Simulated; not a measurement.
# TiS+ (quartet): from a generated start to a stationary point

Where does this start of TiS+ (quartet) end when it is relaxed?

Method: UKS PBE0/def2-TZVP; program: unnamed code, Gaussian basis.

## 1. Where the work starts

2 atoms, charge 1, spin multiplicity 4.

Atoms are counted from 1 here; the program's logs count them from 0.

Bond lengths: Ti1–S2 2.500 Å.

Coordinates:

```xyz
2
charge 1, multiplicity 4
Ti    0.0000    0.0000    0.0000
S     0.0000    0.0000    2.5000
```

The start is set by covalent radii. Sticks and bond lists go by distance. 

## 2. Relaxation

Contents of in.yaml:

```yaml
crystal:
  periodic: [false, false, false]
  atoms:
    - {symbol: Ti, position_ang: [0.000000, 0.000000, 0.000000]}
    - {symbol: S, position_ang: [0.000000, 0.000000, 2.500000]}
basis:
  gaussian: {orbitals: def2-TZVP}
total_charge: 1
magnetization: {spin_polarized: true, initial_magnetization: 3}
hamiltonian: {xc: pbe0}
relax: {f_tol: 0.004, max_steps: 80}
```

Launch:

```bash
$ dft run in.yaml --threads 1 --pin off --events-out ev --progress --plain --max-ram 2176MiB
```

The log of the run:

```text
Functional definition: PBE0
  name "PBE0"
  cite "Adamo & Barone, J. Chem. Phys. 110, 6158 (1999) doi:10.1063/1.478522"
  cite "Perdew, Burke & Ernzerhof, Phys. Rev. Lett. 77, 3865 (1996) doi:10.1103/PhysRevLett.77.3865"
  parent pbe
  parameter a = 0.25
  parameter kappa = 0.804
  parameter beta = 0.06672455060314922
  exchange = (1 - a)*pbe_x(kappa = kappa, mu = beta*pi^2/3) + a*exact_x
  correlation = pbe_c(beta = beta)
737 factors; their error is unknown
mean field evaluation 1: about -33926.9287 eV, gradient 2.9e1 eV
mean field evaluation 2: about -33852.4120 eV, gradient 9.0e1 eV
mean field evaluation 4: about -33931.1525 eV, gradient 2.2e0 eV
mean field evaluation 8: about -33931.1893 eV, gradient 1.1e-1 eV
mean field evaluation 16: about -33931.3444 eV, gradient 1.5e-4 eV
mean field evaluation 32: about -33931.8194 eV, gradient 1.7e0 eV
mean field evaluation 64: about -33932.0057 eV, gradient 3.9e-1 eV
mean field -33932.03140764 eV, -1246.9791542738 hartree, gradient 9.7e-9 eV, S^2 3.771884; 7 other end points of the search recorded, 0 dependent functions left out
the calculation of the forces begins
reference -33932.03143700 eV, -1246.9791553528 hartree; 20, 17 occupied and 62, 65 virtual orbitals, 737 factors
relax step   1: F+E_penalty+E_count = -33932.03140764 eV  Δ(F+E_penalty+E_count) = +0.000e0 eV  max|allowed force component| = 1.904e0 eV/Å  Δτ_max = 0.0000 Å  (493 SCF iters, accepted)
these checks for a lower state are left out or cut short: starts, cluster_reference, orbital_swaps, neighbouring_geometries, increment
737 factors; their error is unknown
mean field evaluation 96: about -33932.2115 eV, gradient 7.0e-2 eV
mean field evaluation 128: about -33932.2687 eV, gradient 6.1e-2 eV
mean field -33932.27073546 eV, -1246.9879494089 hartree, gradient 6.2e-8 eV, S^2 3.765507; 2 other end points of the search recorded, 0 dependent functions left out
the calculation of the forces begins
reference -33932.27076564 eV, -1246.9879505180 hartree; 20, 17 occupied and 62, 65 virtual orbitals, 737 factors
relax step   2: F+E_penalty+E_count = -33932.27073546 eV  Δ(F+E_penalty+E_count) = -2.393e-1 eV  max|allowed force component| = 3.287e-1 eV/Å  Δτ_max = 0.1392 Å  (427 SCF iters, accepted)
these checks for a lower state are left out or cut short: starts, cluster_reference, orbital_swaps, neighbouring_geometries, increment
737 factors; their error is unknown
mean field evaluation 160: about -33932.2743 eV, gradient 7.0e-2 eV
mean field -33932.27432718 eV, -1246.9880814024 hartree, gradient 3.4e-6 eV, S^2 3.766062; 0 other end points of the search recorded, 0 dependent functions left out
the calculation of the forces begins
reference -33932.27435728 eV, -1246.9880825084 hartree; 20, 17 occupied and 62, 65 virtual orbitals, 737 factors
relax step   3: F+E_penalty+E_count = -33932.27432718 eV  Δ(F+E_penalty+E_count) = -3.592e-3 eV  max|allowed force component| = 4.074e-2 eV/Å  Δτ_max = 0.0098 Å  (78 SCF iters, accepted)
these checks for a lower state are left out or cut short: starts, cluster_reference, orbital_swaps, neighbouring_geometries, increment
737 factors; their error is unknown
mean field -33932.27438631 eV, -1246.9880835751 hartree, gradient 8.3e-6 eV, S^2 3.766145; 0 other end points of the search recorded, 0 dependent functions left out
the calculation of the forces begins
reference -33932.27441639 eV, -1246.9880846807 hartree; 20, 17 occupied and 62, 65 virtual orbitals, 737 factors
relax step   4: F+E_penalty+E_count = -33932.27438631 eV  Δ(F+E_penalty+E_count) = -5.912e-5 eV  max|allowed force component| = 7.766e-4 eV/Å  Δτ_max = 0.0014 Å  (66 SCF iters, accepted)
737 factors; their error is unknown
mean field evaluation 192: about -33931.2504 eV, gradient 3.8e-2 eV
mean field evaluation 224: about -33932.1402 eV, gradient 3.6e0 eV
mean field evaluation 256: about -33931.4045 eV, gradient 4.5e-4 eV
mean field -33932.27438631 eV, -1246.9880835751 hartree, gradient 8.3e-6 eV, S^2 3.766145; 8 other end points of the search recorded, 0 dependent functions left out
the calculation of the forces begins
reference -33932.27441639 eV, -1246.9880846807 hartree; 20, 17 occupied and 62, 65 virtual orbitals, 737 factors
Total energy: -33932.27441639 eV, -1246.9880846807 hartree
Atom 0 at     0.000000     0.000000     0.127999 Å, force     0.000000    -0.000000    -0.000777 eV/Å
Atom 1 at    -0.000000    -0.000000     2.372001 Å, force    -0.000000     0.000000     0.000777 eV/Å
Dipole moment:     0.000000     0.000000    -1.347373 e Å
```

It took 1.7 min on 1 thread of Arm Neoverse V1, shared host; peak memory 0.25 GiB.

Along the way:

```
step  energy from step 1 (eV)  largest force component (eV/Å)
   1                   0.0000                          1.9036
   2                  -0.2393                          0.3287
   3                  -0.2429                          0.0407
   4                  -0.2430                          0.0008
```

The bond:

```
  bond  before (Å)  after (Å)  change (Å)
Ti1–S2       2.500      2.244      -0.256
```

Mulliken charges at the end point, from the report:

```
atom  value (e)
 Ti1       1.09
  S2      -0.09
```

At the end: Bond lengths: Ti1–S2 2.244 Å.

## 3. Summary of results

```
                  quantity           value
                     steps               4
             energy gained        0.243 eV
shift from the start (rms)         0.128 Å
              total energy  -33932.2744 eV
                      ⟨S²⟩           3.766
```

In words: The bonds of the start are those of the end. Ti1–S2 went from 2.500 to 2.244 Å. No vibrations were run, so this is a stationary point, not a proven minimum, and this spin need not be the ground state's.
